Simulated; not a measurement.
# Ca(001) (P6_3/mmc bulk, slab 13 Å thick) with one adsorbed H2 per surface cell: relaxation and tunnelling images

The task: relax Ca(001) (P6_3/mmc bulk, slab 13 Å thick) with one adsorbed H2 per surface cell and compute the vacuum tail of its states by energy, as an STM tip samples it, and see how charge moves on adsorption.

The COD cell was measured well above room temperature, so it is larger than a cold one.

Computed with an electronic-structure code (DFT PBE+D3(BJ), scalar-relativistic, plane waves, PAW, unless a step's input says otherwise).

## 1. The starting structure

It takes space group P1 (No. 1, triclinic). Conventional cell: a = 3.980 Å, b = 3.980 Å, c = 32.980 Å, α = 90.00°, β = 90.00°, γ = 120.00°. Ca (site symmetry 1) has 9 Ca at 3.98 to 3.99 Å as nearest neighbours. Around Ca (site symmetry 1) lie 12 Ca at 3.98 to 3.99 Å. Around Ca (site symmetry 1) lie 1 H at 2.58 Å. H (site symmetry 1) is surrounded by 1 H at 0.75 Å.

Structure file:

```xyz
7
Lattice="3.9800 0.0000 0.0000 -1.9900 3.4468 0.0000 0.0000 0.0000 32.9800" Properties=species:S:1:pos:R:3 pbc="T T T"
Ca    1.9900    1.1489    9.0000
Ca    0.0000    2.2979   12.2600
Ca    1.9900    1.1489   15.5200
Ca    0.0000    2.2979   18.7800
Ca    1.9900    1.1489   22.0400
H    -1.9900    3.4468   23.9800
H     1.2403    3.4261   23.9800
```

Slab cut from the bulk at the bulk's listed lattice constants, lower half held.

## 2. Relaxing the atoms

Contents of input.yaml:

```yaml
crystal:
  lattice:
    - [3.97999952, 0.0, 0.0]
    - [-1.98999976, 3.44678069, 0.0]
    - [0.0, 0.0, 32.980000224]
  atoms:
    - { symbol: Ca, position: [0.66666667, 0.33333333, 0.2728926604] }
    - { symbol: Ca, position: [0.33333333, 0.66666667, 0.3717404526] }
    - { symbol: Ca, position: [0.66666667, 0.33333333, 0.4705882355] }
    - { symbol: Ca, position: [0.33333333, 0.66666667, 0.5694360184] }
    - { symbol: Ca, position: [0.66666667, 0.33333333, 0.6682838106] }
    - { symbol: H, position: [3.3e-09, 0.9999999967, 0.7271073396] }
    - { symbol: H, position: [0.8086287751, 0.9939986355, 0.7271073396] }
basis:
  ecutwfc: 600.0
  fft_grid_basis: typed
kpoints:
  mp_grid: { grid: [9, 9, 1] }
hamiltonian:
  xc: pbe
  dispersion: d3bj
scf:
  occupations: { method: gaussian, width: 0.1 }
output:
  forces: true
  eigenvalues: true
efield:
  axis: 3
  dipole_correction: true
  ramp_width: 0.04
relax:
  adjacent_minimum: "off"
  f_tol: 0.04
  max_steps: 40
  constraints: [{ sites: [0, 1] }]
```

Started as:

```
$ dft run input.yaml --threads 1 --pin off --max-ram 2211MiB --backend cpu --events-out ev --progress --plain --runs-dir out
```

The log of the run, cut to the lines that bear on the results:

```text
Warning: RAYON_NUM_THREADS=1 ignored (pool sized by the plan → 1); use --threads N
[...]
Pseudopotentials: kind: paw
Pseudopotential: Ca, paw, valence charge 10, recommended cutoff 420 eV (normal), Ca.paw
Pseudopotential: H, paw, valence charge 1, recommended cutoff 420 eV (normal), H.paw
Functional definition: PBE
[...]
Crystal: 7 atoms, lattice volume = 452.426 Å³
Basis set: ecut = 600 eV, 14969 PW (Γ), exchange–correlation on 64×64×540 points (8 copies of the dense FFT grid, shifted against one another)
Bands: 33, of which v1, the nominal top of the filled ones, is band 26 counted from 1 (25 counted from 0)
Symmetry: 1 space group operations
Space group: P1 (ITA 1), of the structure as read, at distance tolerance 7.7e-5 Å
k-points: 41 of 81 (time reversal used)
[...]
SCF iter   1: F=—  HF=-9116.109440 eV  |F-HF|=—  |Δ(HF+E_count)|=         —  Δρ=4.81e-3  dr2=4.33e0  ethr=1.77e-3  p=0.018 e·Å  D=7.24e-3 V/Å  ΔV_dip=-0.24 eV  dr2_dipole=1.22e0  V_vac-E_F(+/−)=2.61/2.85 eV  ⟨swp⟩=13.7  Hψ=8701  notcnv=0
[...]
relax step   1: F+E_penalty+E_count = -9116.01882418 eV  Δ(F+E_penalty+E_count) = +0.000e0 eV  max|allowed force component| = 1.113e0 eV/Å  Δτ_max = 0.0000 Å  (6 SCF iters, dr2 threshold 4.00e-5 eV, accepted)
[...]
relax step   4: F+E_penalty+E_count = -9116.19739930 eV  Δ(F+E_penalty+E_count) = -5.376e-2 eV  max|allowed force component| = 2.403e-1 eV/Å  Δτ_max = 0.1947 Å  (5 SCF iters, dr2 threshold 4.69e-5 eV, accepted)
[...]
SCF converged after 6 iterations
Free energy (F): -9116.265033 eV
[...]
E sigma→0 (E₀):  -9116.254384 eV
Entropy (-TS):   -0.021298 eV (-3.043 meV/atom)
Fermi energy:    0.960806 eV
Dipole field:    D = 0.001162 V/Å  (p = 0.002906 e·Å, saw-weighted, corrected)
Work function:   Φ+ = 2.8198 eV   Φ− = 2.8581 eV
Levels:          The Fermi level and band energies are counted from a zero that moves with the ramp; work functions are not
[...]
--- Forces (eV/Å), atoms counted from 1 ---
  atom   1  Ca     0.00133125     0.00087749     0.19603141
  atom   2  Ca     0.00359778     0.00526697    -0.20730769
  atom   3  Ca    -0.00005773    -0.00050081     0.00389397
  atom   4  Ca    -0.00149132    -0.00124850     0.00500914
  atom   5  Ca    -0.00390066     0.00080211     0.00566811
  atom   6  H     -0.00462342    -0.00975726    -0.00536129
  atom   7  H      0.00513114     0.00456393     0.00209793
[...]
--- Band table (eV; the first three rows and the last of 41) ---
[...]
--- Relaxed structure (12 steps of the walk, 11 accepted, 0 SCFs on fresh bases) ---
  F+E_penalty+E_count = -9116.26503330 eV   max|allowed force component| = 9.757e-3 eV/Å
  atoms:
    - { symbol: Ca, position: [0.66666667, 0.3333333299999999, 0.2728926604] }
    - { symbol: Ca, position: [0.3333333299999999, 0.6666666699999999, 0.3717404526] }
    - { symbol: Ca, position: [0.6752996612257494, 0.34061634096753995, 0.46510687398805833] }
    - { symbol: Ca, position: [0.3514886927795262, 0.68086745520297, 0.559709399182823] }
    - { symbol: Ca, position: [0.7031956925995282, 0.3590422678889089, 0.6541015502787565] }
    - { symbol: H, position: [-0.1439513027882428, 0.9366220370803638, 0.6950920799078153] }
    - { symbol: H, position: [0.6075380244203653, 0.8116917243415535, 0.6953296770143598] }
```

It took 16 min on 1 thread of Arm Neoverse V2, shared host; peak memory 1.2 GiB.

The steps of the relaxation:

| step | E - E(step 1) (eV/cell) | largest force component (eV/Å) |
| --- | --- | --- |
| 1 | 0.0000 | 1.1135 |
| 2 | -0.1071 | 0.2539 |
| 3 | -0.1248 | 0.8665 |
| 4 | -0.1786 | 0.2403 |
| 5 | -0.1956 | 0.0633 |
| 6 | -0.2129 | 0.1241 |
| 7 | -0.2334 | 0.1233 |
| 8 | -0.2411 | 0.1134 |
| 9 | -0.2362 | 0.1357 |
| 10 | -0.2455 | 0.0234 |
| 11 | -0.2460 | 0.0466 |
| 12 | -0.2462 | 0.0098 |

Step 1 is the start. Step 9 was tried and not accepted.

A dipole layer in the vacuum cancels the field that periodic copies would set up if the slab's two faces differ.

Atoms 1, 2, counted from 1, stay fixed.

Read from this run: work function 2.82 eV (top face), 2.86 eV (bottom face).

## 3. Densities by energy window

The windows are in eV from the zero of bias; a denser mesh resolves them.

Contents of input.yaml:

```yaml
crystal:
  lattice:
    - [3.97999952, 0.0, 0.0]
    - [-1.98999976, 3.44678069, 0.0]
    - [0.0, 0.0, 32.980000224]
  atoms:
    - { symbol: Ca, position: [0.66666667, 0.33333333, 0.2728926604] }
    - { symbol: Ca, position: [0.33333333, 0.66666667, 0.3717404526] }
    - { symbol: Ca, position: [0.6752996612, 0.340616341, 0.465106874] }
    - { symbol: Ca, position: [0.3514886928, 0.6808674552, 0.5597093992] }
    - { symbol: Ca, position: [0.7031956926, 0.3590422679, 0.6541015503] }
    - { symbol: H, position: [-0.1439513028, 0.9366220371, 0.6950920799] }
    - { symbol: H, position: [0.6075380244, 0.8116917243, 0.695329677] }
basis:
  ecutwfc: 600.0
  fft_grid_basis: typed
kpoints:
  mp_grid: { grid: [18, 18, 1] }
hamiltonian:
  xc: pbe
  dispersion: d3bj
scf:
  occupations: { method: gaussian, width: 0.1 }
output:
  forces: true
  eigenvalues: true
  band_densities:
    - { e_range: [-2.0, -1.0] }
    - { e_range: [-1.0, -0.5] }
    - { e_range: [-0.5, -0.25] }
    - { e_range: [-0.25, 0.0] }
    - { e_range: [0.0, 0.25] }
    - { e_range: [0.25, 0.5] }
    - { e_range: [0.5, 1.0] }
    - { e_range: [1.0, 1.5] }
  band_residual_tolerance: 1.0e-05
  write_potential: true
  elf: true
  write_density: true
  volumetric_format: npy
efield:
  axis: 3
  dipole_correction: true
  ramp_width: 0.04
checkpoint:
  read: start.run
  write: ck
  compress: false
  write_wavefunctions: false
  write_every: 100000
```

Started as:

```
$ dft run input.yaml --threads 1 --pin off --max-ram 2211MiB --backend cpu --events-out ev --progress --plain --runs-dir out
```

The log of the run:

```text
Warning: RAYON_NUM_THREADS=1 ignored (pool sized by the plan → 1); use --threads N
Engine: dft, aarch64-unknown-linux-gnu
[... 4 set-up lines as earlier in the session ...]
  parameter kappa = 0.804
  parameter beta = 0.06672455060314922
  exchange = pbe_x(kappa = kappa, mu = beta*pi^2/3)
  correlation = pbe_c(beta = beta)
Crystal: 7 atoms, lattice volume = 452.426 Å³
Basis set: ecut = 600 eV, 14969 PW (Γ), exchange–correlation on 64×64×540 points (8 copies of the dense FFT grid, shifted against one another)
Bands: 33, of which v1, the nominal top of the filled ones, is band 26 counted from 1 (25 counted from 0)
[... 2 set-up lines as earlier in the session ...]
k-points: 164 of 324 (time reversal used)
Non-local potential: Ca, projectors of the file, l = 0: 3, l = 1: 2, l = 2: 2
Non-local potential: H, projectors of the file, l = 0: 2, l = 1: 1
PAW form: soft (Blöchl's): semilocal exchange-correlation on the pseudo side does not see the compensation charge
PAW one-centre angular grid: Ca, 110 points (default); XC on 64 Gauss nodes
PAW one-centre angular grid: H, 110 points (default); XC on 64 Gauss nodes
Initial density: read from a saved state, or passed on in memory by an earlier SCF of this step, an earlier step, the calling program or the single point that the run made first
Stability of the state it starts from, as read at its close in the unpolarized treatment: not read negative (Ritz values of 1 − χ₀K, real part plus size of imaginary part, from 1.0 to 1.8, by its mixing steps under no symmetry)
Initial wavefunctions: pseudopotential atomic-orbital guess
Functional: x = pbe(κ = 0.804, μ = 0.2195149727645171), c = pbe(β = 0.06672455060314922)
iter 1 solved again at ethr=3.51e-4 eV; its pass at ethr=1.00e-1 eV (dr2=1.83e-1 eV) is discarded
SCF iter   1: F=—  HF=-9116.265316 eV  |F-HF|=—  |Δ(HF+E_count)|=         —  Δρ=2.08e-4  dr2=4.63e-3  ethr=3.51e-4  p=0.003 e·Å  D=1.36e-3 V/Å  ΔV_dip=-0.04 eV  dr2_dipole=5.37e-4  V_vac-E_F(+/−)=2.80/2.85 eV  ⟨swp⟩=18.8  Hψ=49157  notcnv=134  reapply=36
efield: sawtooth ramp at fractional position 0.9800 (handed on by an earlier solve), width 0.0400; the density the first Hamiltonian is built on has a dipole p = 0.003 e·Å; the dipole correction subtracts the counter field D = 1.36e-3 V/Å, which shifts the + side's vacuum level by -0.04 eV against the − side's; the planar-averaged density in the ramp window peaks in size at 4.3e-7 e/Å³
eigensolver tolerance schedule: the retry pair's looser diagonalisation over-reported the residual by 38.47 of it (diagonalisation noise at 0.16 of the residual, at the tolerance the schedule requests for it); recorded, not acted on — ethr = c·dr2/N_el stays at c = 1.0e-1
preconditioner: auto → LDOS  [metal: Δε(μ)=0.014 eV  Ē_g=2.076 eV  σ=0.100 eV  W_gap=0.08  n_scr=48 (ndim 8)  ℏωp=5.5 eV  f_vac=0.465  D(μ)=5.22/eV (n_scr^D=14)  β→1.0]
iter 2 solved again at ethr=7.81e-7 eV; its pass at ethr=8.90e-6 eV (dr2=4.06e-4 eV) is discarded
SCF iter   2: F=—  HF=-9116.265816 eV  |F-HF|=—  |Δ(HF+E_count)|=   5.00e-4  Δρ=1.21e-4  dr2=4.72e-4  ethr=7.81e-7  p=0.003 e·Å  D=1.28e-3 V/Å  ΔV_dip=-0.04 eV  dr2_dipole=4.53e-5  V_vac-E_F(+/−)=2.81/2.85 eV  ⟨swp⟩=5.5  Hψ=27047  notcnv=1
eigensolver tolerance schedule calibrated: the retry pair's looser diagonalisation under-reported the residual by θ = 0.14 (0.13/decade); ethr = c·dr2/N_el runs at the constant in force after the calibration composes with the one it found (an armed cap, an earlier calibration), c = 5.8e-2
SCF iter   3: F=—  HF=-9116.265793 eV  |F-HF|=—  |Δ(HF+E_count)|=   2.33e-5  Δρ=2.54e-5  dr2=6.35e-6  ethr=5.25e-7  p=0.003 e·Å  D=1.31e-3 V/Å  ΔV_dip=-0.04 eV  dr2_dipole=3.24e-7  V_vac-E_F(+/−)=2.81/2.85 eV  ⟨swp⟩=2.9  Hψ=10152  notcnv=1
SCF iter   4: F=—  HF=-9116.265800 eV  |F-HF|=—  |Δ(HF+E_count)|=   6.65e-6  Δρ=2.00e-5  dr2=2.38e-6  ethr=7.08e-9  p=0.003 e·Å  D=1.31e-3 V/Å  ΔV_dip=-0.04 eV  dr2_dipole=8.02e-9  V_vac-E_F(+/−)=2.81/2.85 eV  ⟨swp⟩=6.6  Hψ=20362  notcnv=0
SCF iter   5: F=—  HF=-9116.265799 eV  |F-HF|=—  |Δ(HF+E_count)|=   6.15e-7  Δρ=6.75e-6  dr2=4.16e-7  ethr=2.65e-9  p=0.003 e·Å  D=1.32e-3 V/Å  ΔV_dip=-0.04 eV  dr2_dipole=1.80e-10  V_vac-E_F(+/−)=2.81/2.85 eV  ⟨swp⟩=4.9  Hψ=15648  notcnv=0
SCF iter   6: F=-9116.265799 eV  HF=-9116.265799 eV  |F-HF|=5.98e-8  |Δ(HF+E_count)|=   9.19e-9  Δρ=2.10e-6  dr2=7.64e-8  ethr=4.64e-10  p=0.003 e·Å  D=1.32e-3 V/Å  ΔV_dip=-0.04 eV  dr2_dipole=2.15e-13  V_vac-E_F(+/−)=2.81/2.85 eV  ⟨swp⟩=4.5  Hψ=13006  notcnv=0
SCF 1 converged in 6 iterations: F = -9116.265799 eV  dr2 = 7.64e-8
  Residual-converged pass: ⟨swp⟩=11.1  Hψ=32692  notcnv=0  reapply=36  max |occ|·‖R‖ = 9.9e-9 eV (tolerance 1.0e-8 eV)  dr2=8.94e-8  dr2_onsite=1.69e-9  max |Δocc| = 1.7e-7
NSCF: frozen V_eff on 164 k-points
efield: sawtooth ramp at fractional position 0.9800 (kept from the solve that this one continues, or follows in the run), width 0.0400; the density the first Hamiltonian is built on has a dipole p = 0.003 e·Å; the dipole correction subtracts the counter field D = 1.32e-3 V/Å, which shifts the + side's vacuum level by -0.04 eV against the − side's; the planar-averaged density in the ramp window peaks in size at 4.4e-7 e/Å³
WARN: The input density's exchange-correlation potential varies sharply where the density is thin. Do not read a vacuum level from v_tot or v_xc, or from such a field of the output density. On a cell that repeats whose density bears no net charge and no dipole along the vacuum's axis use v_es (v_loc + v_h of the components); under efield.dipole_correction with no amplitude use v_es + v_field, which holds any external_charges[].barrier, or the levels of the report's work_function block, which leave it out; under a non-zero efield.amplitude the vacuum is tilted and has no level; on a cell that repeats and bears such a dipole with no correction it is tilted too, and efield.dipole_correction with no amplitude gives each side of its ramp a level where efield: is served; in a cell that repeats whose density bears a net charge (total_charge, or a fill off its count) it is curved and has none; of a slab under crystal.periodic whose density bears no net charge use v_es, which has a level on each side, short of where the two are joined; of another it falls or rises all the way out and has none; of a slab beside external_charges read slab_vacuum_level instead, which it has where they leave it neutral. The grid or the basis barely resolves most such structure, and the values can differ between equally converged runs; as a rule a tighter scf.convergence.dr2_threshold does not remove it. Where the density itself ripples (under the LDA too) a higher basis.ecutwfc lessens it. The files hold the spikes' plane waves up to the density's cutoff. Files: v_tot and the like, and their columns of v_z.tsv (output.write_potential); v_xc and the like, and their columns of v_comp_z.tsv (output.write_potential_components); where files of the output density stand in their place, no point of their own thin density is over the threshold below, and this is of outcome.potential() and, of a run that writes arrays (npy), the arrays of these names. Measured: with its Gaussian average of σ = 0.25 Å subtracted twice, the exchange-correlation potential is over 0.1 eV at 1 of the grid points where the equally averaged density (valence and model cores) is under 1e-3 e/Å³, and 0.128 eV at the most among them, at an averaged density of 1.9e-7 e/Å³. See output.write_potential in the manual, Limitations
SCF converged after 6 iterations
the last check of whether an eigenvalue changes by more than its tolerance under the output density was not made (no_room)
Free energy (F): -9116.265799 eV
Harris-Foulkes:  -9116.265799 eV  (|F-HF|=5.98e-8)
Internal energy: -9116.239617 eV  (E = F + TS)
E sigma→0 (E₀):  -9116.252708 eV
Entropy (-TS):   -0.026182 eV (-3.740 meV/atom)
Fermi energy:    0.973441 eV
Dipole field:    D = 0.001320 V/Å  (p = 0.003300 e·Å, saw-weighted, corrected)
Work function:   Φ+ = 2.8050 eV   Φ− = 2.8485 eV
Levels:          The Fermi level and band energies are counted from a zero that moves with the ramp; work functions are not
--- Per-component energies (eV) ---
  E_band       = -1095.837454
  E_kinetic    = 1403.110415
  E_local      = -30426.977711  (includes V_loc(G=0)·N_el)
  E_nonlocal   = 321.191680
  E_hartree    = 14399.443946
  E_xc         = -696.300212
  E_vxc        = -868.575135  (∫ρ·V_xc dr)
  E_paw        = -4292.170565  (= ΣΔE_a)
  E_vpaw       = -323.530907  (= ΣTr[D̂ρ^β])
  E_aug_tail   = -0.000121  (compensation charges beyond the density's cutoff)
  E_efield     = 0.000002  (sawtooth field / dipole correction)
  E_vefield    = 0.059812  (∫n·V_field dr)
  E_ewald      = 10176.499874
  E_disp       = -1.036924  (pairwise vdW)
  E_smearing   = -0.026182  (= −TS)
  E_closure    = 0.000000  (closes the sum)
  Σ components = -9116.265799   (vs F -9116.265799, Δ=0.00e0)
--- Forces (eV/Å), atoms counted from 1 ---
  atom   1  Ca     0.00133438     0.00083833     0.19885403
  atom   2  Ca     0.00326430     0.00495165    -0.22309236
  atom   3  Ca     0.00013769    -0.00033905     0.02086205
  atom   4  Ca    -0.00036029    -0.00055690     0.00390706
  atom   5  Ca    -0.00437035     0.00063042     0.00523146
  atom   6  H     -0.00453913    -0.00977732    -0.00781763
  atom   7  H      0.00453591     0.00425383     0.00204871
  max |Σ_I F_I| component: 6.69e-6 eV/Å
--- Band table (eV; the first three rows and the last of 164) ---
  k-point 0: bands = ["-41.6357", "-41.1787", "-41.1186", "-41.1109", "-41.0296", "-22.6644", "-22.5362", "-22.5356", "-22.1942", "-22.1494", "-22.1128", "-22.1119", "-22.1015", "-22.0638", "-22.0559", "-22.0509", "-22.0506", "-22.0428", "-22.0014", "-21.8888", "-7.7781", "-2.9276", "-2.4498", "-1.7585", "-0.8560", "0.1256", "1.0652", "1.7146", "2.1850", "2.4142", "2.8298", "2.9733", "2.9740"]
  k-point 1: bands = ["-41.6355", "-41.1785", "-41.1184", "-41.1107", "-41.0294", "-22.6641", "-22.5384", "-22.5367", "-22.1934", "-22.1487", "-22.1151", "-22.1134", "-22.1014", "-22.0658", "-22.0570", "-22.0536", "-22.0502", "-22.0435", "-22.0039", "-21.8899", "-7.7645", "-2.8833", "-2.4072", "-1.7184", "-0.8193", "0.1552", "1.0799", "1.7246", "2.1944", "2.4063", "2.8114", "2.9251", "3.0031"]
  k-point 2: bands = ["-41.6349", "-41.1778", "-41.1176", "-41.1103", "-41.0287", "-22.6630", "-22.5457", "-22.5385", "-22.1912", "-22.1470", "-22.1232", "-22.1153", "-22.1022", "-22.0715", "-22.0607", "-22.0583", "-22.0515", "-22.0455", "-22.0109", "-21.8930", "-7.7252", "-2.7512", "-2.2809", "-1.5998", "-0.7113", "0.2409", "1.1223", "1.7510", "2.2188", "2.3503", "2.7174", "2.8020", "2.8756"]
  k-point 163: bands = ["-41.6289", "-41.1715", "-41.1094", "-41.1063", "-41.0222", "-22.6527", "-22.6198", "-22.5565", "-22.2030", "-22.1791", "-22.1551", "-22.1366", "-22.1341", "-22.1088", "-22.0946", "-22.0815", "-22.0785", "-22.0635", "-22.0616", "-21.9203", "-7.3094", "-0.1616", "0.0410", "0.2101", "0.2554", "0.3504", "1.0095", "1.1107", "1.1542", "1.2709", "1.5787", "2.2389", "2.2789"]
--- Band densities, each state counted as filled ---
  window                                       electrons  max residual (eV)  cut levels
  e_range: [-2, -1]                             2.975309             4.4e-9           0
  e_range: [-1, -0.5]                           2.438272             4.5e-9           0
  e_range: [-0.5, -0.25]                        1.197531             4.9e-9           0
  e_range: [-0.25, 0]                           1.030864             6.9e-9           0
  e_range: [0, 0.25]                            2.672840             4.9e-6           0
  e_range: [0.25, 0.5]                          2.771605             3.6e-6           0
  e_range: [0.5, 1]                             3.796296             2.7e-6           0
  e_range: [1, 1.5]                             4.716049             1.2e-6           0
```

Wall time 18 min (1 thread of Arm Neoverse V2, shared host); peak memory 2 GiB.

From the log: work function 2.81 eV (top face), 2.85 eV (bottom face).

band_densities.tsv:

```
# window	n_electrons	max_residual_ev	n_cut_levels
# fermi_ev = 0.973441
# range_zeros_ev = 0.973441
# range_zeros_ev: from where a range's energies are measured, in spin up and in spin down where the run solves two channels
e_range_-2_-1	2.975309	4.398e-9	0
e_range_-1_-0.5	2.438272	4.528e-9	0
e_range_-0.5_-0.25	1.197531	4.906e-9	0
e_range_-0.25_0	1.030864	6.855e-9	0
e_range_0_0.25	2.672840	4.931e-6	0
e_range_0.25_0.5	2.771605	3.606e-6	0
e_range_0.5_1	3.796296	2.674e-6	0
e_range_1_1.5	4.716049	1.211e-6	0
```

(Part 1 of 2 ends here.)
